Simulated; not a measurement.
# Li5NbO5: a test of stability by relaxation

The task, for Li5NbO5: disturb the structure and relax it again.

Program: an electronic-structure code. Level of theory: DFT r2SCAN, scalar-relativistic, plane waves, PAW. These are calculated values, not measurements.

1 further run of the same task is left out (set aside as unsound or not needed).

## 1. The starting structure

The structure is monoclinic, space group C2/m (No. 12). The conventional cell has a = 9.672 Å, b = 4.010 Å, c = 5.788 Å, α = 90.00°, β = 108.78°, γ = 90.00°. Li (site symmetry m) is surrounded by 4 O at 1.93 to 2.07 Å. Around Li (site symmetry m) lie 5 O at 1.98 to 2.24 Å. Li (site symmetry 2/m) has 4 O at 1.96 to 2.11 Å as nearest neighbours. Nb (site symmetry 2/m) is surrounded by 6 O at 1.98 to 2.01 Å. Around O (site symmetry m) lie 5 Li at 1.93 to 2.05 Å and 1 Nb at 1.98 Å. O (site symmetry m) is surrounded by 5 Li at 1.95 to 2.11 Å and 1 Nb at 1.98 Å. Around O (site symmetry 2/m) lie 2 Nb at 2.01 Å and 2 Li at 2.24 Å.

As a file:

```cif
data_structure
_symmetry_space_group_name_H-M 'C2/m'
_symmetry_Int_Tables_number 12
_cell_length_a 9.6722
_cell_length_b 4.0101
_cell_length_c 5.7876
_cell_angle_alpha 90.000
_cell_angle_beta 108.781
_cell_angle_gamma 90.000
_cell_volume 212.53
loop_
_atom_site_label
_atom_site_type_symbol
_atom_site_symmetry_multiplicity
_atom_site_Wyckoff_symbol
_atom_site_fract_x
_atom_site_fract_y
_atom_site_fract_z
_atom_site_occupancy
Li1 Li 4 i 0.71252 0.00000 0.34437 1
Li2 Li 4 i 0.69091 0.00000 0.86160 1
Li3 Li 2 c 0.00000 0.00000 0.50000 1
Nb1 Nb 2 a 0.00000 0.00000 0.00000 1
O1 O 4 i 0.85378 0.00000 0.17373 1
O2 O 4 i 0.84236 0.00000 0.68210 1
O3 O 2 b 0.00000 0.50000 0.00000 1
```

It goes back to an entry of the Materials Project, which need not be the stable form.

This cell was relaxed beforehand with the same method: volume 9.66 Å³/atom, gap on the mesh 3.64 eV.

## 2. The reference: the undisturbed cell on the scan's mesh

input.yaml reads:

```yaml
crystal:
  lattice:
    - [4.8361161408, -2.0050601266, 0.0023368736]
    - [4.8361161408, 2.0050601266, 0.0023368736]
    - [-1.8660104606, 0.0, 5.4785718503]
  atoms:
    - { symbol: Li, position: [0.7125211914, 0.7125211914, 0.3443682457] }
    - { symbol: Li, position: [0.6909067337, 0.6909067337, 0.8616028579] }
    - { symbol: Li, position: [0.0, 0.0, 0.5] }
    - { symbol: Li, position: [0.3090932663, 0.3090932663, 0.1383971421] }
    - { symbol: Li, position: [0.2874788086, 0.2874788086, 0.6556317543] }
    - { symbol: Nb, position: [0.0, 0.0, 0.0] }
    - { symbol: O, position: [0.8537799505, 0.8537799505, 0.1737288554] }
    - { symbol: O, position: [0.8423584689, 0.8423584689, 0.6820998105] }
    - { symbol: O, position: [0.5, 0.5, 0.0] }
    - { symbol: O, position: [0.1576415311, 0.1576415311, 0.3179001895] }
    - { symbol: O, position: [0.1462200495, 0.1462200495, 0.8262711446] }
basis:
  ecutwfc: 500
kpoints:
  mp_grid: { grid: [6, 6, 4] }
hamiltonian:
  xc: r2scan
scf:
  occupations: { method: gaussian, width: 0.05 }
output:
  forces: true
  stress: true
  eigenvalues: true
  write_density: true
  write_potential: true
  elf: true
  volumetric_format: npy
```

Started as:

```
$ dft run input.yaml --threads 2 --pin off --max-ram 5120MiB --backend cpu --events-out ev --progress --plain --runs-dir out
```

Output:

```text
Warning: RAYON_NUM_THREADS=2 ignored (pool sized by the plan → 2); use --threads N
Engine: dft, x86_64-unknown-linux-gnu
Pseudopotentials: kind: paw
Pseudopotential: Li, paw, valence charge 3, recommended cutoff 500 eV (meta_gga), Li.paw
Pseudopotential: Nb, paw, valence charge 13, recommended cutoff 500 eV (meta_gga), Nb.paw
Pseudopotential: O, paw, valence charge 6, recommended cutoff 500 eV (meta_gga), O.paw
Functional definition: r2SCAN
  parameter k0 = 0.174
  parameter k1 = 0.065
  parameter a1 = 4.9479
  exchange = r2scan_x(k0 = k0, k1 = k1, a1 = a1)
  correlation = r2scan_c
Crystal: 11 atoms, lattice volume = 106.266 Å³
Basis set: ecut = 500 eV, 2699 PW (Γ), exchange–correlation on 160×160×180 points (64 copies of the dense FFT grid, shifted against one another)
Bands: 40, of which v1, the nominal top of the filled ones, is band 29 counted from 1 (28 counted from 0)
Symmetry: 4 space group operations
Space group: C2/m (ITA 12), of the structure as read, at distance tolerance 4.7e-5 Å
k-points: 47 of 144
Non-local potential: Li, projectors of the file, l = 0: 3, l = 1: 2, l = 2: 1
Non-local potential: Nb, projectors of the file, l = 0: 3, l = 1: 2, l = 2: 2, l = 3: 1
Non-local potential: O, projectors of the file, l = 0: 2, l = 1: 2, l = 2: 1
PAW form: soft (Blöchl's): semilocal exchange-correlation on the pseudo side does not see the compensation charge
PAW frozen core: Nb, regenerated for the run's functional (the file was generated under x = pbe(κ = 0.804, μ = 0.2195149727645171), c = pbe(β = 0.06672455060314922))
PAW frozen core: O, regenerated for the run's functional (the file was generated under x = pbe(κ = 0.804, μ = 0.2195149727645171), c = pbe(β = 0.06672455060314922))
PAW one-centre angular grid: Li, 302 points (default); XC on 327 of its mesh's 2665 points in the sphere
PAW one-centre angular grid: Nb, 590 points (default); XC on 160 Gauss nodes
PAW one-centre angular grid: O, 302 points (default); XC on 160 Gauss nodes
Initial density: superposition of atomic densities (neutral atoms: chi_scale 0, normalization atom), corrected by the library's trained network
Initial wavefunctions: pseudopotential atomic-orbital guess
Functional: x = r2scan, c = r2scan; τ floored in thin density (d = 2e-4 eV/Å³)
SCF iter   1: F=—  HF=-8445.985135 eV  |F-HF|=—  |Δ(HF+E_count)|=         —  Δρ=1.26e-2  dr2=2.41e-1  dr2_τ=4.21e-1  ethr=1.77e-3  ⟨swp⟩=6.1  Hψ=7708  notcnv=0  defer=25
preconditioner: auto → Resta (q_TF=auto, 2.466 Å⁻¹)  ε∞=3.5  [insulator: Δε(μ)=3.976 eV  Ē_g=14.309 eV  σ=0.050 eV  W_gap=1.00  n_scr=24 (ndim 8)  ℏωp=22.8 eV  f_vac=0.085  D(μ)=0.00/eV (n_scr^D=0)  ε∞_Penn≈3.5]
SCF iter   2: F=—  HF=-8446.194654 eV  |F-HF|=—  |Δ(HF+E_count)|=   2.10e-1  Δρ=5.98e-3  dr2=1.26e-2  dr2_τ=1.33e-2  ethr=4.15e-4  ⟨swp⟩=2.1  Hψ=3396  notcnv=0  defer=312
SCF iter   3: F=—  HF=-8446.195372 eV  |F-HF|=—  |Δ(HF+E_count)|=   7.18e-4  Δρ=2.72e-3  dr2=4.23e-3  dr2_τ=3.50e-4  ethr=2.18e-5  ⟨swp⟩=2.1  Hψ=2576  notcnv=0  defer=312
SCF iter   4: F=—  HF=-8446.195353 eV  |F-HF|=—  |Δ(HF+E_count)|=   1.93e-5  Δρ=1.35e-3  dr2=8.63e-4  dr2_τ=1.17e-4  ethr=7.29e-6  ⟨swp⟩=2.4  Hψ=2402  notcnv=0  defer=312
SCF iter   5: F=—  HF=-8446.195292 eV  |F-HF|=—  |Δ(HF+E_count)|=   6.13e-5  Δρ=3.23e-4  dr2=6.84e-5  dr2_τ=9.61e-6  ethr=1.49e-6  ⟨swp⟩=2.0  Hψ=2247  notcnv=0  defer=312
SCF iter   6: F=—  HF=-8446.195356 eV  |F-HF|=—  |Δ(HF+E_count)|=   6.39e-5  Δρ=9.66e-5  dr2=1.04e-5  dr2_τ=7.13e-7  ethr=1.18e-7  ⟨swp⟩=2.1  Hψ=2304  notcnv=0  defer=312
SCF iter   7: F=—  HF=-8446.195362 eV  |F-HF|=—  |Δ(HF+E_count)|=   6.65e-6  Δρ=2.96e-5  dr2=1.22e-6  dr2_τ=1.15e-7  ethr=1.80e-8  ⟨swp⟩=2.0  Hψ=2251  notcnv=0  defer=312
SCF iter   8: F=—  HF=-8446.195362 eV  |F-HF|=—  |Δ(HF+E_count)|=   1.88e-7  Δρ=1.90e-5  dr2=3.14e-7  dr2_τ=4.01e-8  ethr=2.11e-9  ⟨swp⟩=2.0  Hψ=2469  notcnv=0  defer=312
SCF iter   9: F=-8446.195362 eV  HF=-8446.195362 eV  |F-HF|=3.95e-9  |Δ(HF+E_count)|=   5.17e-8  Δρ=4.39e-6  dr2=2.03e-8  dr2_τ=3.37e-9  ethr=1.72e-10  ⟨swp⟩=13.8  Hψ=12536  notcnv=0
SCF 1 converged in 9 iterations: F = -8446.195362 eV  dr2 = 2.03e-8
SCF converged after 9 iterations
Free energy (F): -8446.195362 eV
Harris-Foulkes:  -8446.195362 eV  (|F-HF|=3.95e-9)
Internal energy: -8446.195362 eV  (E = F + TS)
E sigma→0 (E₀):  -8446.195362 eV
Fermi energy:    6.615832 eV
--- Per-component energies (eV) ---
  E_band       = -693.057766
  E_kinetic    = 1395.689806
  E_local      = -3822.473306  (includes V_loc(G=0)·N_el)
  E_nonlocal   = 183.747415
  E_hartree    = 1358.408355
  E_xc         = -596.408012
  E_vxc        = -851.187713  (∫ρ·V_xc dr)
  E_paw        = -3997.550337  (= ΣΔE_a)
  E_vpaw       = -370.280044  (= ΣTr[D̂ρ^β])
  E_aug_tail   = 0.004716  (compensation charges beyond the density's cutoff)
  E_vtau       = 54.626409  (kinetic-family band-sum trace: ∫τ·v_τ [+ j·A + Jᵃ·Aᵃ] dr)
  E_ewald      = -2967.261865
  E_core_change = -0.352135  (= ΣΔE_core)
  E_smearing   = -0.000000  (= −TS)
  E_closure    = -0.000000  (closes the sum)
  Σ components = -8446.195362   (vs F -8446.195362, Δ=0.00e0)
--- Forces (eV/Å), atoms counted from 1 ---
  atom   1  Li    -0.00082341     0.00000000     0.00250844
  atom   2  Li    -0.00084726    -0.00000000    -0.00124197
  atom   3  Li     0.00000000     0.00000000     0.00000000
  atom   4  Li     0.00084726     0.00000000     0.00124197
  atom   5  Li     0.00082341    -0.00000000    -0.00250844
  atom   6  Nb    -0.00000000     0.00000000     0.00000000
  atom   7  O      0.00271323    -0.00000000    -0.00269557
  atom   8  O     -0.00127005    -0.00000000    -0.00455980
  atom   9  O     -0.00000000     0.00000000    -0.00000000
  atom  10  O      0.00127005     0.00000000     0.00455980
  atom  11  O     -0.00271323     0.00000000     0.00269557
  max |Σ_I F_I| component: 0.00e0 eV/Å
--- Stress (GPa, compression-positive) ---
        0.006906      -0.000000       0.025562
       -0.000000       0.018224      -0.000000
        0.025563      -0.000000       0.020849
  P = ⅓ Tr σ = 0.0153 GPa (0.153 kbar)
--- Band table (eV; the first three rows and the last of 47) ---
  k-point 0: bands = ["-51.2598", "-39.6474", "-39.3878", "-39.3468", "-39.0007", "-38.9684", "-26.7110", "-26.6759", "-26.6748", "-13.2827", "-12.5646", "-12.1303", "-11.6573", "-11.3763", "0.8541", "1.4319", "1.6991", "1.7338", "1.7675", "2.6442", "2.7326", "2.7562", "3.0521", "3.6236", "3.6677", "4.2683", "4.5007", "4.6688", "4.7400", "8.4336", "8.7501", "9.5957", "9.9801", "11.7398", "13.9596", "14.3307", "15.3261", "15.6152", "15.7205", "17.2161"]
  k-point 1: bands = ["-51.2598", "-39.6474", "-39.3876", "-39.3468", "-39.0013", "-38.9680", "-26.7108", "-26.6759", "-26.6744", "-13.2806", "-12.5302", "-12.1276", "-11.6714", "-11.4198", "0.9196", "1.6232", "1.6502", "1.8158", "1.9614", "2.6375", "2.6951", "2.7918", "3.2185", "3.4680", "3.6661", "4.1570", "4.1923", "4.2848", "4.6136", "8.6035", "8.7910", "9.6992", "10.3289", "11.7839", "13.6814", "14.4765", "14.6764", "15.7289", "16.5552", "17.1437"]
  k-point 2: bands = ["-51.2598", "-39.6475", "-39.3875", "-39.3469", "-39.0018", "-38.9676", "-26.7105", "-26.6759", "-26.6741", "-13.2787", "-12.5034", "-12.0774", "-11.7605", "-11.4278", "0.8995", "1.6333", "1.9011", "2.0061", "2.3389", "2.5811", "2.6496", "2.9607", "3.1097", "3.2830", "3.6263", "3.6661", "3.8969", "4.1760", "4.5623", "8.6676", "8.9279", "9.7601", "10.7979", "11.8088", "13.1882", "14.3457", "14.8469", "15.8592", "16.9569", "17.1225"]
  k-point 46: bands = ["-51.2598", "-39.6473", "-39.3877", "-39.3470", "-39.0022", "-38.9675", "-26.7114", "-26.6762", "-26.6741", "-13.2514", "-12.3751", "-12.2394", "-11.7988", "-11.3678", "0.8516", "1.7276", "1.9399", "2.0381", "2.0623", "2.1489", "2.6081", "2.9916", "2.9955", "3.4838", "3.6127", "4.1348", "4.1944", "4.2230", "4.5589", "8.4667", "8.6274", "9.7141", "11.3275", "11.6826", "12.7006", "14.2086", "15.4470", "16.1525", "16.4554", "17.4379"]
```

Wall time 7.8 s (2 threads of Intel Xeon 6975P-C (Granite Rapids), shared host); peak memory 0.83 GiB.

Axes a, b and c in the maps are those of this run's conventional cell (a, b, c = 9.672, 4.010, 5.788 Å).

Density in a lattice plane of the grid's cell (edges 9.67 and 5.79 Å, at 0.000 of the third edge), which holds Li and Nb and O.

Ten even steps from '0' (0.01 e/Å³) to '9' (8.98 e/Å³):
```
421231000003310024000014
002772000000000065000011
001430010000000000014410
000000392000000000038510
110000120000000000022100
920000000000000000000002
100122000000000002100001
001583000000000029300000
001441000000000001003410
011000056000000000027720
441000042001330000013212
451000000004840000000015
```
Columns run along the first of these edges and rows up along the second, over one cell in 24 and 12 even steps from the bottom left corner. Atoms in the plane (fractional): Li at (0.71, 0.34), Li at (0.69, 0.86), Li at (1.00, 0.50), Li at (0.31, 0.14), Li at (0.29, 0.66), Nb at (0.00, 0.00), O at (0.85, 0.17), O at (0.84, 0.68), O at (0.50, 1.00), O at (0.16, 0.32), O at (0.15, 0.83).

ELF in the same plane.

Values, 8 rows by 12 columns:
```
0.67 0.62 0.59 0.72 0.04 0.72 0.80 0.24 0.95 0.27 0.31 0.34
0.09 0.82 0.81 0.12 0.28 0.12 0.19 0.01 0.32 0.41 0.72 0.76
0.05 0.26 0.21 0.77 0.58 0.01 0.01 0.01 0.10 0.79 0.65 0.73
0.95 0.01 0.57 0.20 0.03 0.01 0.00 0.01 0.03 0.20 0.57 0.01
0.05 0.73 0.65 0.79 0.10 0.01 0.01 0.01 0.58 0.77 0.21 0.26
0.09 0.76 0.72 0.41 0.32 0.01 0.19 0.12 0.28 0.12 0.81 0.82
0.67 0.34 0.31 0.27 0.95 0.24 0.80 0.72 0.04 0.72 0.59 0.62
0.04 0.54 0.61 0.13 0.03 0.77 0.21 0.77 0.03 0.13 0.61 0.54
```
Columns run along the first of these edges and rows up along the second, over one cell in 12 and 8 even steps from the bottom left corner. Atoms in the plane (fractional): Li at (0.71, 0.34), Li at (0.69, 0.86), Li at (1.00, 0.50), Li at (0.31, 0.14), Li at (0.29, 0.66), Nb at (0.00, 0.00), O at (0.85, 0.17), O at (0.84, 0.68), O at (0.50, 1.00), O at (0.16, 0.32), O at (0.15, 0.83).

Both are smooth fields of the valence electrons: close to the nuclei they are not physical.

Outside the cores ELF peaks at 0.85 on the O–Li line, 0.7 Å from O; 0.85 in the shell around O, 0.6 Å from O; 0.84 beside O, off the lines to its neighbours, 0.7 Å from O.

Reference values: F = -8446.1954 eV; pressure 0.02 GPa; largest force 0.005 eV/Å; gap on the mesh 3.64 eV.

## 3. Breaking the symmetry

Atom 1 moved 1.20 Å. Displacements in the unstrained cell, with the mean shift removed:

```csv
atom,ux (Å),uy (Å),uz (Å)
Li1,-0.824,-0.242,0.673
Li2,0.082,0.024,-0.067
Li3,0.082,0.024,-0.067
Li4,0.082,0.024,-0.067
Li5,0.082,0.024,-0.067
Nb6,0.082,0.024,-0.067
O7,0.082,0.024,-0.067
O8,0.082,0.024,-0.067
O9,0.082,0.024,-0.067
O10,0.082,0.024,-0.067
O11,0.082,0.024,-0.067
```

## 4. The disturbed cell, one point

input.yaml reads:

```yaml
crystal:
  lattice:
    - [4.8361161408, -2.0050601266, 0.0023368736]
    - [4.8361161408, 2.0050601266, 0.0023368736]
    - [-1.8660104606, 0.0, 5.4785718503]
  atoms:
    - { symbol: Li, position: [0.711457683, 0.5907438955, 0.4673194968] }
    - { symbol: Li, position: [0.6910130845, 0.7030844633, 0.8493077328] }
    - { symbol: Li, position: [0.0001063508, 0.0121777296, 0.4877048749] }
    - { symbol: Li, position: [0.3091996171, 0.3212709959, 0.126102017] }
    - { symbol: Li, position: [0.2875851594, 0.2996565382, 0.6433366292] }
    - { symbol: Nb, position: [0.0001063508, 0.0121777296, -0.0122951251] }
    - { symbol: O, position: [0.8538863013, 0.8659576801, 0.1614337303] }
    - { symbol: O, position: [0.8424648197, 0.8545361985, 0.6698046854] }
    - { symbol: O, position: [0.5001063508, 0.5121777296, -0.0122951251] }
    - { symbol: O, position: [0.1577478819, 0.1698192607, 0.3056050644] }
    - { symbol: O, position: [0.1463264003, 0.1583977791, 0.8139760195] }
basis:
  ecutwfc: 500
kpoints:
  mp_grid: { grid: [6, 6, 4] }
hamiltonian:
  xc: r2scan
scf:
  occupations: { method: gaussian, width: 0.05 }
output:
  forces: true
  stress: true
  eigenvalues: true
```

Started as:

```
$ dft run input.yaml --threads 2 --pin off --max-ram 5120MiB --backend cpu --events-out ev --progress --plain --runs-dir out
```

Output (excerpt; [...] marks lines left out):

```text
Warning: RAYON_NUM_THREADS=2 ignored (pool sized by the plan → 2); use --threads N
[...]
Pseudopotentials: kind: paw
Pseudopotential: Li, paw, valence charge 3, recommended cutoff 500 eV (meta_gga), Li.paw
Pseudopotential: Nb, paw, valence charge 13, recommended cutoff 500 eV (meta_gga), Nb.paw
Pseudopotential: O, paw, valence charge 6, recommended cutoff 500 eV (meta_gga), O.paw
Functional definition: r2SCAN
[...]
Crystal: 11 atoms, lattice volume = 106.266 Å³
[...]
  atom   5  Li     0.57875148    -0.40996370     0.02037204
  atom   6  Nb    -1.00252313    -0.06625838     1.48777963
  atom   7  O      0.99780925     0.04185287    -0.43454823
  atom   8  O     -0.61489756    -0.13812304     0.04124432
[...]
--- Stress (GPa, compression-positive) ---
        0.178164      -0.416132       1.343256
       -0.416135       0.248596       0.374582
        1.343258       0.374582       0.582797
  P = ⅓ Tr σ = 0.3365 GPa (3.365 kbar)
--- Band table (eV; the first three rows and the last of 76) ---
[...]
```

Wall time 17 s (2 threads of Intel Xeon 6975P-C (Granite Rapids), shared host); peak memory 0.81 GiB.

(Continued in part 2 of 4.)
